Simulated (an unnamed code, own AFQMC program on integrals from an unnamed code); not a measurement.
# TiN (doublet): AFQMC on the coupled-cluster ladder, def2-SVP, part 2 of 2

unnamed code, Gaussian basis, and an in-house AFQMC program on its integrals; all values are calculated; def2-SVP, frozen cores. Earlier steps stand in the parts before.

## Step 12: Phaseless AFQMC, single-determinant trial on UHF

It reads the integrals that the CCSD(T) run on this determinant wrote.

Launch:

```console
> afqmc ham --method phaseless --trial hf --walkers 4000 --populations 20 --least-time 40 --time-step 0.005 --steps-per-block 20 --equilibration-blocks 160 --max-blocks 4000 --target-error 0.0009000000000000001 --factor-cut 1e-05 --start spin_pure --seed 2953 --taylor-order 6
```

The program printed:

```text
orbitals 35  electrons 5 4  factors 304 of 494
reference energy -902.57259791 Eh
CCSD correlation -0.29588716 Eh in 17 cycles, weight of the determinant in the CISD state 0.7229
energy of the start -902.583782 Eh
 block  time / (1/Eh)  mean weight  energy / Eh
     1     0.100  1.0013  -902.648991
     2     0.200  1.0021  -902.699826
     3     0.300  1.0019  -902.733006
     4     0.400  1.0020  -902.763635
     5     0.500  1.0017  -902.782215
     6     0.600  1.0014  -902.799165
     7     0.700  1.0013  -902.809860
     8     0.800  1.0011  -902.821794
     9     0.900  1.0006  -902.833977
    10     1.000  1.0007  -902.838145
    14     1.400  1.0005  -902.854620
    27     2.700  1.0000  -902.885072
    40     4.000  0.9997  -902.895906
    53     5.300  0.9999  -902.903738
    66     6.600  0.9996  -902.907687
    79     7.900  0.9996  -902.891098
    92     9.200  1.0006  -902.907105
   105    10.500  0.9997  -902.884789
   118    11.800  1.0000  -902.899078
   131    13.100  1.0002  -902.905088
   144    14.400  1.0005  -902.909077
   157    15.700  0.9999  -902.896118
   170    17.000  0.9998  -902.894437
   183    18.300  1.0001  -902.887684
   196    19.600  1.0003  -902.907772
   209    20.900  0.9999  -902.892101
   222    22.200  1.0001  -902.894632
   235    23.500  1.0000  -902.888491
   248    24.800  1.0001  -902.885703
   261    26.100  1.0001  -902.892707
   274    27.400  0.9996  -902.892496
   287    28.700  1.0005  -902.879872
   300    30.000  0.9997  -902.878262
   313    31.300  1.0006  -902.883793
   326    32.600  0.9997  -902.894590
   339    33.900  1.0003  -902.886599
   352    35.200  1.0000  -902.889609
   365    36.500  1.0002  -902.882041
   378    37.800  0.9998  -902.881423
   391    39.100  0.9999  -902.889154
   404    40.400  1.0001  -902.893266
   417    41.700  1.0004  -902.889570
   430    43.000  0.9998  -902.882078
   443    44.300  1.0000  -902.892481
   456    45.600  1.0003  -902.889291
   469    46.900  1.0000  -902.887230
   482    48.200  1.0000  -902.898971
   495    49.500  0.9998  -902.882618
   508    50.800  1.0000  -902.886281
   521    52.100  1.0000  -902.879777
   534    53.400  1.0003  -902.881491
   547    54.700  0.9996  -902.890994
error from the spread of 20 populations
energy -902.890025 +/- 0.001558 Eh
```

Energy -24568.8892 ± 0.0424 eV. Caveats: constraint bias not in the error; error above the target; large difference.

## Step 13: CCSD(T) on ROHF

Contents of in.yaml:

```yaml
crystal:
  periodic: [false, false, false]
  atoms:
    - {symbol: Ti, position_ang: [0.000000, 0.000000, 0.000000]}
    - {symbol: N, position_ang: [0.000000, 0.000000, 1.542510]}
basis:
  gaussian: {orbitals: def2-SVP}
magnetization: {spin_polarized: false, initial_magnetization: 1}
correlation: {method: ccsd_t, electrons: outside_noble_gas, hamiltonian_folder: ham}
```

Launch:

```console
> dft run in.yaml --threads 1 --pin off --events-out ev --progress --plain --max-ram 24576MiB --backend cuda --devices 0, --max-vram 18GiB
```

The program printed, shortened:

```text
Functional definition: HF
  name "HF"
  cite "Fock, Z. Phys. 61, 126 (1930) doi:10.1007/BF01340294"
  parent pbe
[...]
494 factors; integrals over basis functions are off by at most 9.6e-4 eV
[...]
mean field -24560.21756888 eV, -902.5713481429 hartree, gradient 2.6e-6 eV, S^2 0.750000; 11 other end points of the search recorded, 0 dependent functions left out
[...]
determinant -24560.21756888 eV, -902.5713481429 hartree, with singles and doubles -24568.29568186 eV, -902.8682133195 hartree
determinant -24559.46457872 eV, -902.5436762650 hartree, with singles and doubles -24567.11104066 eV, -902.8246785583 hartree
determinant -24557.91157674 eV, -902.4866044947 hartree, with singles and doubles -24565.75481425 eV, -902.7748381570 hartree
determinant -24557.83149517 eV, -902.4836615515 hartree, with singles and doubles -24565.09266539 eV, -902.7505046352 hartree
determinant -24557.41110432 eV, -902.4682124726 hartree, with singles and doubles -24565.35775039 eV, -902.7602463293 hartree
determinant -24556.75875139 eV, -902.4442389447 hartree, with singles and doubles -24563.15132126 eV, -902.6791615542 hartree
determinant -24556.25932734 eV, -902.4258854495 hartree, with singles and doubles -24562.61853038 eV, -902.6595818506 hartree
unrestricted determinant -24560.45903615 eV, -902.5802219013 hartree, S^2 1.3358
10 core orbitals not correlated: weight in the atoms' cores, before any rotation towards them, 0.983 or more for the frozen orbitals, at most 0.013 for the correlated occupied ones
reference -24560.21756888 eV, -902.5713481429 hartree; 5, 4 occupied and 30, 31 virtual orbitals, 494 factors
second order -9.09579882 eV of doubles, -0.00292771 eV of singles
cycle   1  -8.06778960 eV  change    1.0e-2 eV  update   2.1e-3
[...]
cycle  10  -8.07100428 eV  change   -3.6e-6 eV  update   1.7e-6
perturbative correction -0.64745585 eV, -0.0237935638 hartree
Total energy: -24568.93602901 eV, -902.8917456432 hartree
```

It took 13 s on 1 × NVIDIA H100 80GB HBM3 with 1 thread of AMD EPYC 7R13 (Zen 3), shared host; peak host memory 1.5 GiB.

From the report: correlation -8.7185 eV; T1 0.051; largest double amplitude 0.08.

This run also writes the integrals to the folder ham.

## Step 14: CCSDT(Q) on ROHF

Changes to in.yaml since step 13:

```diff
@@ -8,2 +8,2 @@
 magnetization: {spin_polarized: false, initial_magnetization: 1}
-correlation: {method: ccsd_t, electrons: outside_noble_gas, hamiltonian_folder: ham}
+correlation: {method: ccsdt_q, electrons: outside_noble_gas}
```

The command is unchanged.

The program printed, shortened:

```text
Functional definition: HF
  name "HF"
  cite "Fock, Z. Phys. 61, 126 (1930) doi:10.1007/BF01340294"
  parent pbe
[...]
859 factors; integrals over basis functions are off by at most 1.8e-7 eV
[...]
mean field -24560.21764019 eV, -902.5713507634 hartree, gradient 2.7e-6 eV, S^2 0.750000; 13 other end points of the search recorded, 0 dependent functions left out
[...]
determinant -24560.21764019 eV, -902.5713507634 hartree, with singles and doubles -24568.29575048 eV, -902.8682158410 hartree
determinant -24559.46463540 eV, -902.5436783479 hartree, with singles and doubles -24567.11109661 eV, -902.8246806145 hartree
determinant -24557.91164337 eV, -902.4866069434 hartree, with singles and doubles -24565.75488672 eV, -902.7748408202 hartree
determinant -24557.83156710 eV, -902.4836641950 hartree, with singles and doubles -24565.09281181 eV, -902.7505100159 hartree
[...]
determinant -24556.75881319 eV, -902.4442412159 hartree, with singles and doubles -24563.15138831 eV, -902.6791640184 hartree
determinant -24556.25938718 eV, -902.4258876485 hartree, with singles and doubles -24562.61859047 eV, -902.6595840589 hartree
determinant -24552.95839557 eV, -902.3045784441 hartree, with singles and doubles -24558.36176106 eV, -902.5031484636 hartree
unrestricted determinant -24560.45910238 eV, -902.5802243354 hartree, S^2 1.3358
10 core orbitals not correlated: weight in the atoms' cores, before any rotation towards them, 0.983 or more for the frozen orbitals, at most 0.013 for the correlated occupied ones
reference -24560.21764019 eV, -902.5713507634 hartree; 5, 4 occupied and 30, 31 virtual orbitals, 859 factors
second order -9.09580120 eV of doubles, -0.00292784 eV of singles
cycle   1  -6.91961841 eV  change     2.2e0 eV  update   2.7e-1
[...]
cycle  23  -8.72456049 eV  change   -6.9e-9 eV  update   2.4e-7
perturbative correction -0.04088233 eV, -0.0015023979 hartree
Total energy: -24568.98308300 eV, -902.8934748455 hartree
```

Wall time 14 s (1 × NVIDIA H100 80GB HBM3 with 1 thread of AMD EPYC 7R13 (Zen 3), shared host); peak host memory 1.5 GiB.

From the report: correlation -8.7654 eV; T1 0.048; largest double amplitude 0.09.

## Step 15: Phaseless AFQMC, CISD trial on ROHF

It reads the integrals that the CCSD(T) run on this determinant wrote.

Launch:

```console
> afqmc ham --method phaseless --trial cisd --walkers 4000 --populations 20 --least-time 60 --time-step 0.005 --steps-per-block 50 --equilibration-blocks 40 --max-blocks 4000 --target-error 0.00018 --factor-cut 1e-05 --start spin_pure --seed 5035 --release-times 0.24,0.6,1.2,2,3,4.2 --release-step 0.04 --release-every 3 --taylor-order 6
```

The program printed:

```text
orbitals 35  electrons 5 4  factors 304 of 494
reference energy -902.57134814 Eh
CCSD correlation -0.29660378 Eh in 13 cycles, weight of the determinant in the CISD state 0.8397
energy of the start -902.867960 Eh
 block  time / (1/Eh)  mean weight  energy / Eh
     1     0.250  0.9997  -902.866524
     2     0.500  1.0000  -902.871800
     3     0.750  0.9999  -902.877175
     4     1.000  1.0000  -902.881966
     5     1.250  0.9995  -902.885920
     6     1.500  1.0000  -902.891038
     7     1.750  1.0001  -902.890627
     8     2.000  1.0003  -902.893039
     9     2.250  1.0000  -902.888426
    10     2.500  1.0000  -902.893368
    17     4.250  0.9998  -902.891823
    25     6.250  1.0000  -902.891330
    33     8.250  1.0000  -902.895488
    41    10.250  1.0002  -902.896392
    49    12.250  0.9997  -902.894292
    57    14.250  1.0000  -902.894143
    65    16.250  1.0002  -902.891371
    73    18.250  0.9998  -902.890078
    81    20.250  0.9999  -902.892975
    89    22.250  1.0001  -902.891197
    97    24.250  1.0002  -902.890692
   105    26.250  1.0001  -902.890591
   113    28.250  1.0001  -902.895201
   121    30.250  1.0005  -902.895845
   129    32.250  0.9998  -902.893249
   137    34.250  1.0000  -902.889947
   145    36.250  1.0000  -902.892906
   153    38.250  1.0005  -902.889592
   161    40.250  0.9999  -902.891777
   169    42.250  1.0003  -902.893012
   177    44.250  1.0002  -902.893838
   185    46.250  1.0001  -902.889547
   193    48.250  1.0001  -902.894017
   201    50.250  0.9999  -902.891200
   209    52.250  1.0003  -902.891695
   217    54.250  0.9997  -902.893096
   225    56.250  1.0000  -902.895138
   233    58.250  1.0002  -902.887766
   241    60.250  1.0001  -902.898280
   249    62.250  1.0006  -902.891462
   257    64.250  1.0000  -902.888297
   265    66.250  0.9999  -902.891323
   273    68.250  0.9999  -902.889763
   281    70.250  1.0001  -902.889833
   289    72.250  1.0000  -902.890545
   297    74.250  1.0002  -902.887619
   305    76.250  1.0000  -902.890201
   313    78.250  0.9998  -902.894121
   321    80.250  0.9998  -902.892007
error from the spread of 20 populations
released: time / (1/Eh)  energy / Eh  error  mean overlap
  0.24  -902.891262  0.001442  0.9990
  0.60  -902.893321  0.000240  0.9982
  1.20  -902.893950  0.000183  0.9968
  2.00  -902.893176  0.001034  0.9963
  3.00  -902.894831  0.000504  0.9918
  4.20  -902.894381  0.001089  0.9952
energy -902.891551 +/- 0.000252 Eh
```

Energy -24568.9307 ± 0.0068 eV. Caveats: constraint bias not in the error.

## Step 16: Phaseless AFQMC, single-determinant trial on ROHF

It reads the integrals that the CCSD(T) run on this determinant wrote.

Launch:

```console
> afqmc ham --method phaseless --trial hf --walkers 4000 --populations 20 --least-time 40 --time-step 0.005 --steps-per-block 20 --equilibration-blocks 160 --max-blocks 4000 --target-error 0.0009000000000000001 --factor-cut 1e-05 --start spin_pure --seed 2953 --taylor-order 6
```

The program printed:

```text
orbitals 35  electrons 5 4  factors 304 of 494
reference energy -902.57134814 Eh
CCSD correlation -0.29660378 Eh in 13 cycles, weight of the determinant in the CISD state 0.8397
energy of the start -902.571348 Eh
 block  time / (1/Eh)  mean weight  energy / Eh
     1     0.100  1.0013  -902.638590
     2     0.200  1.0021  -902.692438
     3     0.300  1.0019  -902.727493
     4     0.400  1.0022  -902.758429
     5     0.500  1.0018  -902.778370
     6     0.600  1.0015  -902.798241
     7     0.700  1.0014  -902.810596
     8     0.800  1.0012  -902.825337
     9     0.900  1.0007  -902.836132
    10     1.000  1.0009  -902.845847
    15     1.500  1.0005  -902.867230
    22     2.200  0.9995  -902.883537
    29     2.900  1.0001  -902.892689
    36     3.600  1.0001  -902.899505
    43     4.300  0.9997  -902.875909
    50     5.000  1.0000  -902.897238
    57     5.700  0.9996  -902.907650
    64     6.400  1.0001  -902.894736
    71     7.100  0.9995  -902.898377
    78     7.800  1.0001  -902.883117
    85     8.500  1.0000  -902.874172
    92     9.200  1.0004  -902.897505
    99     9.900  1.0005  -902.915487
   106    10.600  0.9997  -902.887518
   113    11.300  0.9996  -902.871194
   120    12.000  1.0004  -902.877381
   127    12.700  1.0003  -902.892470
   134    13.400  0.9999  -902.908462
   141    14.100  1.0001  -902.905936
   148    14.800  0.9993  -902.885451
   155    15.500  1.0000  -902.893054
   162    16.200  1.0004  -902.897304
   169    16.900  1.0002  -902.892620
   176    17.600  0.9999  -902.887562
   183    18.300  1.0001  -902.903434
   190    19.000  1.0001  -902.884283
   197    19.700  0.9995  -902.897477
   204    20.400  0.9998  -902.895420
   211    21.100  0.9996  -902.901842
   218    21.800  0.9999  -902.898655
   225    22.500  0.9994  -902.899272
   232    23.200  1.0002  -902.894771
   239    23.900  0.9999  -902.892887
   246    24.600  1.0000  -902.876096
   253    25.300  1.0004  -902.896573
   260    26.000  0.9998  -902.876891
   267    26.700  1.0006  -902.895363
   274    27.400  1.0000  -902.884058
   281    28.100  0.9997  -902.885016
   288    28.800  0.9995  -902.872894
   295    29.500  1.0004  -902.875175
   302    30.200  1.0004  -902.883839
   309    30.900  1.0002  -902.891872
error from the spread of 20 populations
energy -902.889141 +/- 0.002346 Eh
```

Hardware: 1 × NVIDIA H100 80GB HBM3 with 2 threads of AMD EPYC 7R13 (Zen 3), shared host.

Energy -24568.8651 ± 0.0638 eV. Caveats: constraint bias not in the error; error above the target.

## Step 17: AFQMC on the ladder

On the UHF determinant, counted from CCSDT(Q) (a yardstick, not exact):

```tsv
level	energy (eV)	from CCSDT(Q) (kJ/mol)	statistical error (kJ/mol)
HF	-24560.2516	+848.3	
MP2	-24568.1694	+84.4	
CCSD	-24568.3031	+71.5	
CCSD(T)	-24568.8729	+16.5	
CCSDT(Q)	-24569.0440	0.0	
Phaseless AFQMC, CISD trial, step 0.005, 4000 walkers	-24568.9309	+10.9	0.9
Phaseless AFQMC, single-determinant trial, step 0.005, 4000 walkers	-24568.8892	+14.9	4.1
```

On the ROHF determinant, counted from CCSDT(Q) (a yardstick, not exact):

```tsv
level	energy (eV)	from CCSDT(Q) (kJ/mol)	statistical error (kJ/mol)
HF	-24560.2176	+845.7	
MP2	-24569.3163	-32.2	
CCSD	-24568.2886	+67.0	
CCSD(T)	-24568.9360	+4.5	
CCSDT(Q)	-24568.9831	0.0	
Phaseless AFQMC, CISD trial, step 0.005, 4000 walkers	-24568.9307	+5.1	0.7
Phaseless AFQMC, single-determinant trial, step 0.005, 4000 walkers	-24568.8651	+11.4	6.2
```

The functionals' totals stand on their own zeros and serve differences with other points: PBE -24590.668 eV; r2SCAN -24596.390 eV; PBE0 -24590.651 eV; B3LYP -24598.337 eV; wB97M-V -24595.731 eV; B2PLYP -24590.153 eV.

## Step 18: Outcome

This closing draws on all 2 parts.

```
                                                       quantity               value
                                   CCSD(T) on UHF from CCSDT(Q)        +16.5 kJ/mol
               Phaseless AFQMC, CISD trial on UHF from CCSDT(Q)  +10.9 ± 0.9 kJ/mol
 Phaseless AFQMC, single-determinant trial on UHF from CCSDT(Q)  +14.9 ± 4.1 kJ/mol
                                  CCSD(T) on ROHF from CCSDT(Q)         +4.5 kJ/mol
              Phaseless AFQMC, CISD trial on ROHF from CCSDT(Q)   +5.1 ± 0.7 kJ/mol
Phaseless AFQMC, single-determinant trial on ROHF from CCSDT(Q)  +11.4 ± 6.2 kJ/mol
```

On UHF the phaseless walk with the CISD trial lies +10.9 kJ/mol from CCSDT(Q), 12 times its error bar. On ROHF the phaseless walk with the CISD trial lies +5.1 kJ/mol from CCSDT(Q), 8 times its error bar. Error bars are statistical and leave out the constraint, the time step and what remains of the start.
